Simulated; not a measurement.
# Rb3TaTe3: one candidate of a structure search, part 2 of 4

Where does this trial cell of Rb3TaTe3 go when cell and atoms are let free?

DFT PBE, scalar-relativistic, plane waves, PAW. The steps go on from the part before.

### 3 A loose first relaxation

Input file input.yaml:

```yaml
crystal:
  lattice:
    - [6.44821744, 0.0, 0.0]
    - [0.0, 6.44821744, 0.0]
    - [0.0, 0.0, 6.44821744]
  atoms:
    - { symbol: Rb, position: [0.0, 0.5, 0.5] }
    - { symbol: Rb, position: [0.5, 0.0, 0.5] }
    - { symbol: Rb, position: [0.5, 0.5, 0.0] }
    - { symbol: Ta, position: [0.5, 0.5, 0.5] }
    - { symbol: Te, position: [0.0, 0.0, 0.5] }
    - { symbol: Te, position: [0.5, 0.0, 0.0] }
    - { symbol: Te, position: [0.0, 0.5, 0.0] }
basis:
  ecutwfc: 420
kpoints:
  mp_grid: { grid: [4, 4, 4] }
hamiltonian:
  xc: pbe
scf:
  occupations: { method: gaussian, width: 0.1 }
  lower_state_search: "off"
output:
  forces: true
  stress: true
  eigenvalues: true
relax:
  adjacent_minimum: "off"
  f_tol: 0.04
  max_steps: 70
  cell: { stress_tol: 0.4 }
```

Started as:

```console
dft run input.yaml --threads 1 --pin off --max-ram 2048MiB --backend cpu --events-out ev --progress --plain --runs-dir out
```

Output:

```text
Warning: RAYON_NUM_THREADS=1 ignored (pool sized by the plan → 1); use --threads N
Engine: dft, aarch64-unknown-linux-gnu
Pseudopotentials: kind: paw
Pseudopotential: Rb, paw, valence charge 9, recommended cutoff 420 eV (normal), Rb.paw
Pseudopotential: Ta, paw, valence charge 13, recommended cutoff 420 eV (normal), Ta.paw
Pseudopotential: Te, paw, valence charge 16, recommended cutoff 420 eV (normal), Te.paw
Functional definition: PBE
  parameter kappa = 0.804
  parameter beta = 0.06672455060314922
  exchange = pbe_x(kappa = kappa, mu = beta*pi^2/3)
  correlation = pbe_c(beta = beta)
Crystal: 7 atoms, lattice volume = 268.114 Å³
Basis set: ecut = 420 eV, 5257 PW (Γ), exchange–correlation on 90×90×90 points (8 copies of the dense FFT grid, shifted against one another)
Bands: 53, of which v1, the nominal top of the filled ones, is band 44 counted from 1 (43 counted from 0)
Symmetry: 48 space group operations
Space group: Pm-3m (ITA 221), of the structure as read, at distance tolerance 6.4e-5 Å
k-points: 10 of 64
Non-local potential: Rb, projectors of the file, l = 0: 3, l = 1: 2, l = 2: 2
Non-local potential: Ta, projectors of the file, l = 0: 3, l = 1: 2, l = 2: 2, l = 3: 1
Non-local potential: Te, projectors of the file, l = 0: 2, l = 1: 2, l = 2: 2, l = 3: 2
PAW form: soft (Blöchl's): semilocal exchange-correlation on the pseudo side does not see the compensation charge
PAW one-centre angular grid: Rb, 110 points (default); XC on 64 Gauss nodes
PAW one-centre angular grid: Ta, 590 points (default); XC on 64 Gauss nodes
PAW one-centre angular grid: Te, 590 points (default); XC on 64 Gauss nodes
Initial density: superposition of atomic densities (neutral atoms: chi_scale 0, normalization atom), corrected by the library's trained network
Initial wavefunctions: pseudopotential atomic-orbital guess
Functional: x = pbe(κ = 0.804, μ = 0.2195149727645171), c = pbe(β = 0.06672455060314922)
SCF iter   1: F=—  HF=-40665.393719 eV  |F-HF|=—  |Δ(HF+E_count)|=         —  Δρ=3.08e-2  dr2=1.38e1  ethr=1.77e-3  ⟨swp⟩=10.4  Hψ=2347  notcnv=0
preconditioner: auto → LDOS  [metal: Δε(μ)=0.041 eV  Ē_g=7.710 eV  σ=0.100 eV  W_gap=0.22  n_scr=56 (ndim 8)  ℏωp=15.0 eV  f_vac=0.034  D(μ)=20.66/eV (n_scr^D=250)  β→1.0]
SCF iter   2: F=—  HF=-40665.075709 eV  |F-HF|=—  |Δ(HF+E_count)|=   3.18e-1  Δρ=1.04e-2  dr2=9.65e-1  ethr=1.77e-3  ⟨swp⟩=2.8  Hψ=659  notcnv=0  defer=3
SCF iter   3: F=—  HF=-40665.037174 eV  |F-HF|=—  |Δ(HF+E_count)|=   3.85e-2  Δρ=3.63e-3  dr2=1.50e-1  ethr=1.10e-3  ⟨swp⟩=1.4  Hψ=533  notcnv=0  defer=3
SCF iter   4: F=—  HF=-40665.031741 eV  |F-HF|=—  |Δ(HF+E_count)|=   5.43e-3  Δρ=7.72e-4  dr2=5.71e-3  ethr=1.70e-4  ⟨swp⟩=1.3  Hψ=543  notcnv=0  defer=3
SCF iter   5: F=—  HF=-40665.031278 eV  |F-HF|=—  |Δ(HF+E_count)|=   4.64e-4  Δρ=4.09e-4  dr2=1.81e-3  ethr=6.48e-6  ⟨swp⟩=2.0  Hψ=645  notcnv=0  defer=3
SCF iter   6: F=—  HF=-40665.031240 eV  |F-HF|=—  |Δ(HF+E_count)|=   3.81e-5  Δρ=2.19e-4  dr2=4.93e-4  ethr=2.06e-6  ⟨swp⟩=1.0  Hψ=527  notcnv=0  defer=3
SCF iter   7: F=—  HF=-40665.031230 eV  |F-HF|=—  |Δ(HF+E_count)|=   9.10e-6  Δρ=7.16e-5  dr2=4.64e-5  ethr=5.60e-7  ⟨swp⟩=1.1  Hψ=536  notcnv=0  defer=3
SCF iter   8: F=—  HF=-40665.031134 eV  |F-HF|=—  |Δ(HF+E_count)|=   9.63e-5  Δρ=1.29e-5  dr2=8.77e-7  ethr=5.28e-8  ⟨swp⟩=1.8  Hψ=563  notcnv=0  defer=3
SCF iter   9: F=—  HF=-40665.031134 eV  |F-HF|=—  |Δ(HF+E_count)|=   1.04e-7  Δρ=7.68e-6  dr2=5.24e-7  ethr=1.14e-10  ⟨swp⟩=11.0  Hψ=2562  notcnv=0
SCF iter  10: F=-40665.031134 eV  HF=-40665.031134 eV  |F-HF|=1.18e-8  |Δ(HF+E_count)|=   5.54e-9  Δρ=1.51e-6  dr2=1.77e-8  ethr=1.14e-10  ⟨swp⟩=3.1  Hψ=1779  notcnv=0
SCF 1 converged in 10 iterations: F = -40665.031134 eV  dr2 = 1.77e-8
relax step   1: F+E_penalty+E_count = -40665.03113400 eV  Δ(F+E_penalty+E_count) = +0.000e0 eV  max|allowed force component| = 3.763e-28 eV/Å  Δτ_max = 0.0000 Å  P = +5.597 GPa  Ω = 268.114 Å³  (10 SCF iters, dr2 threshold 1.00e-7 eV, accepted)
Crystal: 7 atoms, lattice volume = 309.268 Å³
Basis set: ecut = 420 eV, 6031 PW (Γ), exchange–correlation on 90×90×90 points (8 copies of the dense FFT grid, shifted against one another)
Initial density: handed on by an earlier stage of this run
Initial wavefunctions: those handed on with the density
SCF iter   1: F=—  HF=-40666.779300 eV  |F-HF|=—  |Δ(HF+E_count)|=         —  Δρ=3.83e-2  dr2=2.56e1  ethr=3.10e-3  ⟨swp⟩=9.8  Hψ=2265  notcnv=0
preconditioner: auto → LDOS  [metal: Δε(μ)=0.029 eV  Ē_g=7.653 eV  σ=0.100 eV  W_gap=0.16  n_scr=56 (ndim 8)  ℏωp=14.0 eV  f_vac=0.056  D(μ)=5.73/eV (n_scr^D=26)  β→1.0]
SCF iter   2: F=—  HF=-40669.590667 eV  |F-HF|=—  |Δ(HF+E_count)|=    2.81e0  Δρ=9.52e-2  dr2=1.45e2  ethr=3.10e-3  ⟨swp⟩=3.5  Hψ=865  notcnv=0  defer=7  recentre
SCF iter   3: F=—  HF=-40666.109960 eV  |F-HF|=—  |Δ(HF+E_count)|=    3.48e0  Δρ=1.68e-2  dr2=4.75e0  ethr=3.10e-3  ⟨swp⟩=3.2  Hψ=768  notcnv=0  defer=6
SCF iter   4: F=—  HF=-40666.033303 eV  |F-HF|=—  |Δ(HF+E_count)|=   7.67e-2  Δρ=7.18e-3  dr2=7.20e-1  ethr=3.10e-3  ⟨swp⟩=1.3  Hψ=595  notcnv=0  defer=2
SCF iter   5: F=—  HF=-40666.040481 eV  |F-HF|=—  |Δ(HF+E_count)|=   7.18e-3  Δρ=9.04e-3  dr2=1.33e0  ethr=8.18e-4  ⟨swp⟩=1.2  Hψ=537  notcnv=0  defer=3
SCF iter   6: F=—  HF=-40666.027171 eV  |F-HF|=—  |Δ(HF+E_count)|=   1.33e-2  Δρ=6.13e-3  dr2=6.11e-1  ethr=8.18e-4  ⟨swp⟩=1.3  Hψ=539  notcnv=0  defer=2
SCF iter   7: F=—  HF=-40666.016267 eV  |F-HF|=—  |Δ(HF+E_count)|=   1.09e-2  Δρ=1.21e-3  dr2=2.29e-2  ethr=6.94e-4  ⟨swp⟩=1.0  Hψ=528  notcnv=0  defer=2
SCF iter   8: F=—  HF=-40666.015987 eV  |F-HF|=—  |Δ(HF+E_count)|=   2.81e-4  Δρ=7.16e-4  dr2=8.02e-3  ethr=2.60e-5  ⟨swp⟩=1.0  Hψ=528  notcnv=0  defer=2
SCF iter   9: F=—  HF=-40666.015794 eV  |F-HF|=—  |Δ(HF+E_count)|=   1.92e-4  Δρ=5.86e-5  dr2=4.02e-5  ethr=9.11e-6  ⟨swp⟩=1.0  Hψ=528  notcnv=0  defer=2
SCF iter  10: F=—  HF=-40666.015792 eV  |F-HF|=—  |Δ(HF+E_count)|=   2.33e-6  Δρ=6.78e-5  dr2=7.11e-5  ethr=4.56e-8  ⟨swp⟩=2.0  Hψ=656  notcnv=0  defer=2
SCF iter  11: F=—  HF=-40666.015791 eV  |F-HF|=—  |Δ(HF+E_count)|=   1.15e-6  Δρ=9.62e-6  dr2=9.21e-7  ethr=4.56e-8  ⟨swp⟩=1.0  Hψ=528  notcnv=0  defer=2
SCF iter  12: F=-40666.015790 eV  HF=-40666.015791 eV  |F-HF|=2.07e-7  |Δ(HF+E_count)|=   1.20e-8  Δρ=4.42e-6  dr2=2.34e-7  ethr=7.95e-10  ⟨swp⟩=7.3  Hψ=1916  notcnv=0
SCF 2 converged in 12 iterations: F = -40666.015790 eV  dr2 = 2.34e-7
relax step   2: F+E_penalty+E_count = -40666.01579039 eV  Δ(F+E_penalty+E_count) = -9.847e-1 eV  max|allowed force component| = 9.898e-30 eV/Å  Δτ_max = 0.0000 Å  P = +2.416 GPa  Ω = 309.268 Å³  energy of the carried Pulay correction = -2.721e-3 eV  (12 SCF iters, dr2 threshold 7.00e-7 eV, accepted)
Crystal: 7 atoms, lattice volume = 349.911 Å³
Basis set: ecut = 420 eV, 6859 PW (Γ), exchange–correlation on 90×90×90 points (8 copies of the dense FFT grid, shifted against one another)
SCF iter   1: F=—  HF=-40666.912776 eV  |F-HF|=—  |Δ(HF+E_count)|=         —  Δρ=3.47e-2  dr2=2.41e1  ethr=3.10e-3  ⟨swp⟩=7.9  Hψ=2163  notcnv=0
preconditioner: auto → LDOS  [metal: Δε(μ)=0.017 eV  Ē_g=7.453 eV  σ=0.100 eV  W_gap=0.09  n_scr=56 (ndim 8)  ℏωp=13.2 eV  f_vac=0.084  D(μ)=9.16/eV (n_scr^D=56)  β→1.0]
SCF iter   2: F=—  HF=-40667.999591 eV  |F-HF|=—  |Δ(HF+E_count)|=    1.09e0  Δρ=7.22e-2  dr2=9.88e1  ethr=3.10e-3  ⟨swp⟩=3.2  Hψ=770  notcnv=0  defer=1  recentre
SCF iter   3: F=—  HF=-40666.453694 eV  |F-HF|=—  |Δ(HF+E_count)|=    1.55e0  Δρ=1.42e-2  dr2=4.07e0  ethr=3.10e-3  ⟨swp⟩=2.6  Hψ=693  notcnv=0  defer=1
SCF iter   4: F=—  HF=-40666.391041 eV  |F-HF|=—  |Δ(HF+E_count)|=   6.27e-2  Δρ=4.25e-3  dr2=2.16e-1  ethr=3.10e-3  ⟨swp⟩=1.0  Hψ=610  notcnv=0
SCF iter   5: F=—  HF=-40666.392028 eV  |F-HF|=—  |Δ(HF+E_count)|=   9.87e-4  Δρ=4.76e-3  dr2=4.35e-1  ethr=2.46e-4  ⟨swp⟩=1.2  Hψ=532  notcnv=0
SCF iter   6: F=—  HF=-40666.385517 eV  |F-HF|=—  |Δ(HF+E_count)|=   6.51e-3  Δρ=2.26e-4  dr2=4.17e-4  ethr=2.46e-4  ⟨swp⟩=1.0  Hψ=530  notcnv=0
SCF iter   7: F=—  HF=-40666.385668 eV  |F-HF|=—  |Δ(HF+E_count)|=   1.50e-4  Δρ=4.69e-4  dr2=3.82e-3  ethr=4.74e-7  ⟨swp⟩=2.8  Hψ=957  notcnv=0
SCF iter   8: F=—  HF=-40666.385613 eV  |F-HF|=—  |Δ(HF+E_count)|=   5.43e-5  Δρ=1.86e-4  dr2=3.91e-4  ethr=4.74e-7  ⟨swp⟩=1.0  Hψ=530  notcnv=0
SCF iter   9: F=—  HF=-40666.385593 eV  |F-HF|=—  |Δ(HF+E_count)|=   2.06e-5  Δρ=1.54e-4  dr2=3.85e-4  ethr=4.44e-7  ⟨swp⟩=1.0  Hψ=530  notcnv=0
SCF iter  10: F=—  HF=-40666.385581 eV  |F-HF|=—  |Δ(HF+E_count)|=   1.16e-5  Δρ=1.78e-5  dr2=4.85e-6  ethr=4.38e-7  ⟨swp⟩=1.0  Hψ=530  notcnv=0
SCF iter  11: F=-40666.385582 eV  HF=-40666.385582 eV  |F-HF|=8.12e-9  |Δ(HF+E_count)|=   6.12e-7  Δρ=3.08e-6  dr2=5.35e-8  ethr=7.95e-10  ⟨swp⟩=4.7  Hψ=2101  notcnv=0
SCF 3 converged in 11 iterations: F = -40666.385582 eV  dr2 = 5.35e-8
relax step   3: F+E_penalty+E_count = -40666.38558152 eV  Δ(F+E_penalty+E_count) = -3.698e-1 eV  max|allowed force component| = 1.238e-29 eV/Å  Δτ_max = 0.0000 Å  P = +0.674 GPa  Ω = 349.911 Å³  energy of the carried Pulay correction = -5.056e-3 eV  (11 SCF iters, dr2 threshold 7.00e-7 eV, accepted)
Crystal: 7 atoms, lattice volume = 368.637 Å³
Basis set: ecut = 420 eV, 7123 PW (Γ), exchange–correlation on 90×90×90 points (8 copies of the dense FFT grid, shifted against one another)
SCF iter   1: F=—  HF=-40666.517849 eV  |F-HF|=—  |Δ(HF+E_count)|=         —  Δρ=1.69e-2  dr2=6.02e0  ethr=3.10e-3  ⟨swp⟩=7.4  Hψ=2152  notcnv=0
preconditioner: auto → LDOS  [metal: Δε(μ)=0.025 eV  Ē_g=7.297 eV  σ=0.100 eV  W_gap=0.14  n_scr=80 (ndim 8)  ℏωp=12.8 eV  f_vac=0.100  D(μ)=26.91/eV (n_scr^D=304)  β→1.0]
SCF iter   2: F=—  HF=-40666.453515 eV  |F-HF|=—  |Δ(HF+E_count)|=   6.43e-2  Δρ=8.96e-3  dr2=1.62e0  ethr=3.10e-3  ⟨swp⟩=1.0  Hψ=610  notcnv=0
SCF iter   3: F=—  HF=-40666.429699 eV  |F-HF|=—  |Δ(HF+E_count)|=   2.38e-2  Δρ=5.79e-4  dr2=3.57e-3  ethr=1.85e-3  ⟨swp⟩=1.0  Hψ=530  notcnv=0
SCF iter   4: F=—  HF=-40666.429847 eV  |F-HF|=—  |Δ(HF+E_count)|=   1.48e-4  Δρ=3.59e-4  dr2=1.69e-3  ethr=4.06e-6  ⟨swp⟩=2.0  Hψ=600  notcnv=0
SCF iter   5: F=—  HF=-40666.429820 eV  |F-HF|=—  |Δ(HF+E_count)|=   2.69e-5  Δρ=1.31e-4  dr2=1.39e-4  ethr=1.92e-6  ⟨swp⟩=1.2  Hψ=534  notcnv=0
SCF iter   6: F=—  HF=-40666.429920 eV  |F-HF|=—  |Δ(HF+E_count)|=   9.98e-5  Δρ=1.34e-4  dr2=2.18e-4  ethr=1.58e-7  ⟨swp⟩=2.0  Hψ=938  notcnv=0
SCF iter   7: F=—  HF=-40666.429930 eV  |F-HF|=—  |Δ(HF+E_count)|=   1.05e-5  Δρ=3.36e-5  dr2=4.05e-6  ethr=1.58e-7  ⟨swp⟩=2.0  Hψ=609  notcnv=0
SCF iter   8: F=—  HF=-40666.429933 eV  |F-HF|=—  |Δ(HF+E_count)|=   2.70e-6  Δρ=1.25e-5  dr2=2.44e-6  ethr=7.95e-10  ⟨swp⟩=8.3  Hψ=2297  notcnv=0
SCF iter   9: F=-40666.429933 eV  HF=-40666.429933 eV  |F-HF|=6.00e-8  |Δ(HF+E_count)|=   1.07e-7  Δρ=2.83e-6  dr2=8.20e-8  ethr=7.95e-10  ⟨swp⟩=2.3  Hψ=1543  notcnv=0
SCF 4 converged in 9 iterations: F = -40666.429933 eV  dr2 = 8.20e-8
relax step   4: F+E_penalty+E_count = -40666.42993287 eV  Δ(F+E_penalty+E_count) = -4.435e-2 eV  max|allowed force component| = 1.313e-29 eV/Å  Δτ_max = 0.0000 Å  P = +0.119 GPa  Ω = 368.637 Å³  energy of the carried Pulay correction = -6.033e-3 eV  (9 SCF iters, dr2 threshold 7.00e-7 eV, accepted)
Basis set: ecut = 420 eV, 7123 PW (Γ), exchange–correlation on 96×96×96 points (8 copies of the dense FFT grid, shifted against one another)
Initial wavefunctions: pseudopotential atomic-orbital guess (no wavefunctions were taken with the density)
iter 1 solved again at ethr=1.99e-7 eV; its pass at ethr=3.10e-3 eV (dr2=1.75e-4 eV) is discarded
SCF iter   1: F=—  HF=-40666.422984 eV  |F-HF|=—  |Δ(HF+E_count)|=         —  Δρ=4.22e-4  dr2=6.45e-5  ethr=1.99e-7  ⟨swp⟩=4.1  Hψ=3691  notcnv=0
preconditioner: auto → LDOS  [metal: Δε(μ)=0.006 eV  Ē_g=7.323 eV  σ=0.100 eV  W_gap=0.03  n_scr=80 (ndim 8)  ℏωp=12.8 eV  f_vac=0.097  D(μ)=31.29/eV (n_scr^D=388)  β→1.0]
SCF iter   2: F=—  HF=-40666.447421 eV  |F-HF|=—  |Δ(HF+E_count)|=   2.44e-2  Δρ=9.25e-5  dr2=1.12e-4  ethr=7.33e-8  ⟨swp⟩=2.6  Hψ=1018  notcnv=0
SCF iter   3: F=—  HF=-40666.447408 eV  |F-HF|=—  |Δ(HF+E_count)|=   1.23e-5  Δρ=1.01e-4  dr2=2.12e-4  ethr=7.33e-8  ⟨swp⟩=2.0  Hψ=924  notcnv=0
SCF iter   4: F=—  HF=-40666.447364 eV  |F-HF|=—  |Δ(HF+E_count)|=   4.44e-5  Δρ=8.95e-5  dr2=1.55e-4  ethr=7.33e-8  ⟨swp⟩=1.0  Hψ=530  notcnv=0
SCF iter   5: F=—  HF=-40666.447407 eV  |F-HF|=—  |Δ(HF+E_count)|=   4.26e-5  Δρ=2.43e-5  dr2=1.07e-5  ethr=7.33e-8  ⟨swp⟩=1.0  Hψ=530  notcnv=0
SCF iter   6: F=—  HF=-40666.447402 eV  |F-HF|=—  |Δ(HF+E_count)|=   4.81e-6  Δρ=4.92e-6  dr2=3.58e-7  ethr=1.21e-8  ⟨swp⟩=1.0  Hψ=530  notcnv=0
SCF iter   7: F=—  HF=-40666.447630 eV  |F-HF|=—  |Δ(HF+E_count)|=   2.28e-4  Δρ=2.35e-6  dr2=4.19e-8  ethr=4.07e-10  ⟨swp⟩=1.8  Hψ=555  notcnv=0
SCF iter   8: F=—  HF=-40666.447630 eV  |F-HF|=—  |Δ(HF+E_count)|=   1.58e-8  Δρ=1.84e-6  dr2=4.14e-8  ethr=4.76e-11  ⟨swp⟩=2.0  Hψ=641  notcnv=0
SCF iter   9: F=—  HF=-40666.447630 eV  |F-HF|=—  |Δ(HF+E_count)|=  3.78e-10  Δρ=1.20e-6  dr2=1.88e-8  ethr=4.70e-11  ⟨swp⟩=1.2  Hψ=534  notcnv=0
SCF iter  10: F=-40666.447630 eV  HF=-40666.447630 eV  |F-HF|=6.33e-10  |Δ(HF+E_count)|=   1.94e-9  Δρ=3.13e-7  dr2=1.03e-9  ethr=5.09e-12  ⟨swp⟩=4.5  Hψ=1937  notcnv=0
SCF 5 converged in 10 iterations: F = -40666.447630 eV  dr2 = 1.03e-9
relax step   5: F+E_penalty+E_count = -40666.44762992 eV  Δ(F+E_penalty+E_count) = -1.770e-2 eV  max|allowed force component| = 2.470e-28 eV/Å  Δτ_max = 0.0000 Å  P = +0.214 GPa  Ω = 368.637 Å³  stress off target by 2.14e-1 GPa  SCF on the basis re-selected at this cell (its energy is not comparable with the rows above)  (10 SCF iters)
basis re-selected at this cell: Δ(F+E_penalty+E_count) = -1.770e-2 eV, ΔP = +0.095 GPa vs the last step (what re-selecting the basis moved, of the pressure what is left beyond the Pulay correction that the steps carried, after the strain that the cell walked since its last selection, with what the two solves' SCF thresholds leave and, on support functions, any second-order correction that the steps lacked; it is no measure of the basis error at this ecutwfc). The dense FFT grid was sized anew with the basis: this SCF ran on 48×48×48 points, the steps before it on 45×45×45, so part of this shift can come from that change (see relax.cell in the input reference). This SCF's stress stands 2.14e-1 GPa from its target on what of the cell is left free (relax.cell.stress_tol is 4.00e-1 GPa) and its largest allowed force component is 2.47e-28 eV/Å (relax.f_tol is 4.00e-2 eV/Å): within both
SCF converged after 10 iterations
Free energy (F): -40666.447630 eV
Harris-Foulkes:  -40666.447630 eV  (|F-HF|=6.33e-10)
Internal energy: -40666.291289 eV  (E = F + TS)
E sigma→0 (E₀):  -40666.369459 eV
Entropy (-TS):   -0.156341 eV (-22.334 meV/atom)
Fermi energy:    2.857153 eV
--- Per-component energies (eV) ---
  E_band       = -1576.227161
  E_kinetic    = 1474.292855
  E_local      = -8283.398331  (includes V_loc(G=0)·N_el)
  E_nonlocal   = -395.286325
  E_hartree    = 3950.811909
  E_xc         = -972.195870
  E_vxc        = -912.319122  (∫ρ·V_xc dr)
  E_paw        = -30236.167686  (= ΣΔE_a)
  E_vpaw       = -1361.140048  (= ΣTr[D̂ρ^β])
  E_aug_tail   = -0.000426  (compensation charges beyond the density's cutoff)
  E_ewald      = -6204.347414
  E_smearing   = -0.156341  (= −TS)
  E_closure    = -0.000000  (closes the sum)
  Σ components = -40666.447630   (vs F -40666.447630, Δ=0.00e0)
--- Forces (eV/Å), atoms counted from 1 ---
  atom   1  Rb     0.00000000     0.00000000    -0.00000000
  atom   2  Rb     0.00000000     0.00000000     0.00000000
  atom   3  Rb    -0.00000000     0.00000000     0.00000000
  atom   4  Ta    -0.00000000    -0.00000000     0.00000000
  atom   5  Te     0.00000000     0.00000000    -0.00000000
  atom   6  Te     0.00000000     0.00000000     0.00000000
  atom   7  Te    -0.00000000     0.00000000    -0.00000000
  max |Σ_I F_I| component: 2.73e-28 eV/Å
--- Stress (GPa, compression-positive) ---
        0.214207      -0.000000       0.000000
       -0.000000       0.214207       0.000000
        0.000000       0.000000       0.214207
  P = ⅓ Tr σ = 0.2142 GPa (2.142 kbar)
--- Band table (eV; the first three rows and the last of 10) ---
  k-point 0: bands = ["-66.3436", "-32.7821", "-32.7821", "-32.7821", "-32.6484", "-32.6483", "-32.6483", "-32.6111", "-32.6111", "-32.6111", "-32.6110", "-32.6110", "-32.6110", "-32.5089", "-32.5089", "-32.5088", "-32.5027", "-32.5027", "-32.5027", "-23.3500", "-23.3450", "-23.3450", "-7.6695", "-7.6695", "-7.6695", "-7.4601", "-7.4601", "-7.4601", "-7.4566", "-7.4566", "-7.4566", "-6.5034", "-6.3547", "-6.3547", "0.6759", "2.0962", "2.0962", "2.0962", "2.6476", "2.6476", "2.6666", "2.6666", "2.6666", "2.7760", "2.7760", "2.7760", "2.9607", "2.9607", "2.9607", "6.4441", "6.4441", "6.4441", "7.1803"]
  k-point 1: bands = ["-66.3436", "-32.7821", "-32.7821", "-32.7821", "-32.6484", "-32.6483", "-32.6483", "-32.6111", "-32.6111", "-32.6111", "-32.6110", "-32.6110", "-32.6110", "-32.5089", "-32.5089", "-32.5088", "-32.5027", "-32.5027", "-32.5027", "-23.3493", "-23.3455", "-23.3450", "-7.6805", "-7.6669", "-7.6669", "-7.5340", "-7.5189", "-7.4617", "-7.4617", "-7.4578", "-7.4578", "-6.4324", "-6.3188", "-6.2567", "0.7255", "2.1121", "2.1121", "2.1341", "2.3303", "2.5406", "2.5406", "2.7480", "2.7536", "2.7793", "2.7977", "2.8590", "2.8590", "3.0060", "3.0060", "5.5535", "6.0569", "6.0569", "7.4247"]
  k-point 2: bands = ["-66.3436", "-32.7821", "-32.7821", "-32.7821", "-32.6484", "-32.6484", "-32.6483", "-32.6111", "-32.6110", "-32.6110", "-32.6110", "-32.6110", "-32.6110", "-32.5089", "-32.5088", "-32.5088", "-32.5027", "-32.5027", "-32.5027", "-23.3484", "-23.3462", "-23.3450", "-7.6888", "-7.6643", "-7.6643", "-7.5998", "-7.5732", "-7.4643", "-7.4643", "-7.4580", "-7.4580", "-6.4048", "-6.2493", "-6.1659", "0.7483", "2.1070", "2.1259", "2.1259", "2.2526", "2.5060", "2.5060", "2.5352", "2.7672", "2.7731", "2.7731", "2.7825", "3.0117", "3.1402", "3.1402", "4.8314", "5.7918", "5.7918", "7.7640"]
  k-point 9: bands = ["-66.3436", "-32.7821", "-32.7821", "-32.7821", "-32.6483", "-32.6483", "-32.6483", "-32.6111", "-32.6111", "-32.6111", "-32.6110", "-32.6110", "-32.6110", "-32.5088", "-32.5088", "-32.5088", "-32.5027", "-32.5027", "-32.5027", "-23.3462", "-23.3462", "-23.3462", "-7.7731", "-7.7224", "-7.7224", "-7.7224", "-7.6437", "-7.6437", "-7.4104", "-7.4104", "-7.4104", "-6.0510", "-6.0510", "-6.0510", "1.5166", "1.6029", "1.6029", "1.6029", "1.7091", "2.4469", "2.4469", "2.4469", "2.9429", "2.9429", "2.9429", "3.0070", "3.0070", "3.0871", "3.0871", "5.2289", "5.2289", "5.2289", "8.1402"]
--- Relaxed structure (4 steps of the walk, 4 accepted, 1 SCFs on fresh bases) ---
  F+E_penalty+E_count = -40666.44762992 eV   max|allowed force component| = 2.470e-28 eV/Å   (the final SCF, on the basis selected at the relaxed cell)
  cell:  # Å, volume = 368.6370 Å³
    - [7.170228063509696, 2.038275857809825e-33, 3.081487911019578e-33]
    - [3.065438494816351e-33, 7.170228063509696, 5.135813185032629e-34]
    - [-1.0271626370065257e-33, 0.0, 7.170228063509696]
  atoms:
    - { symbol: Rb, position: [-3.4276664971629674e-34, 0.5, 0.5] }
    - { symbol: Rb, position: [0.5, -5.973526675564409e-35, 0.5] }
    - { symbol: Rb, position: [0.5, 0.5, -3.982351117091447e-35] }
    - { symbol: Ta, position: [0.5, 0.5, 0.5] }
    - { symbol: Te, position: [-2.417856035094018e-35, -5.973526675641378e-35, 0.5] }
    - { symbol: Te, position: [0.5, 5.97352667558912e-35, 3.9823511170504446e-35] }
    - { symbol: Te, position: [5.546846199052629e-35, 0.5, -3.982351117041647e-35] }
```

Run time: 65 s. Hardware: 1 thread of Arm Neoverse V1, shared host; peak memory 0.6 GiB.

The steps of the relaxation:

```
step  E - E(step 1) (eV/cell)  largest force component (eV/Å)  pressure (GPa)  volume (Å³)
   1                   0.0000                          0.0000            5.60       268.11
   2                  -0.9847                          0.0000            2.42       309.27
   3                  -1.3544                          0.0000            0.67       349.91
   4                  -1.3988                          0.0000            0.12       368.64
   5                  -1.4165                          0.0000            0.21       368.64
```

Step 1 is the start. Step 5 repeats the geometry before it on a plane-wave basis chosen anew for that cell, so its energy need not be comparable with the rows above.

|  | before | after | change |
| --- | --- | --- | --- |
| a (Å) | 6.448 | 7.170 | +11.2 % |
| b (Å) | 6.448 | 7.170 | +11.2 % |
| c (Å) | 6.448 | 7.170 | +11.2 % |
| volume (Å³/atom) | 38.30 | 52.66 | +37.5 % |
| shortest distance (Å) | 3.224 | 3.585 | +11.2 % |
| space group (0.01 Å) | Pm-3m | Pm-3m | same |

The run keeps the 48 symmetry operations of the start, so it could not have lowered the symmetry.

[end of part 2 of 4]
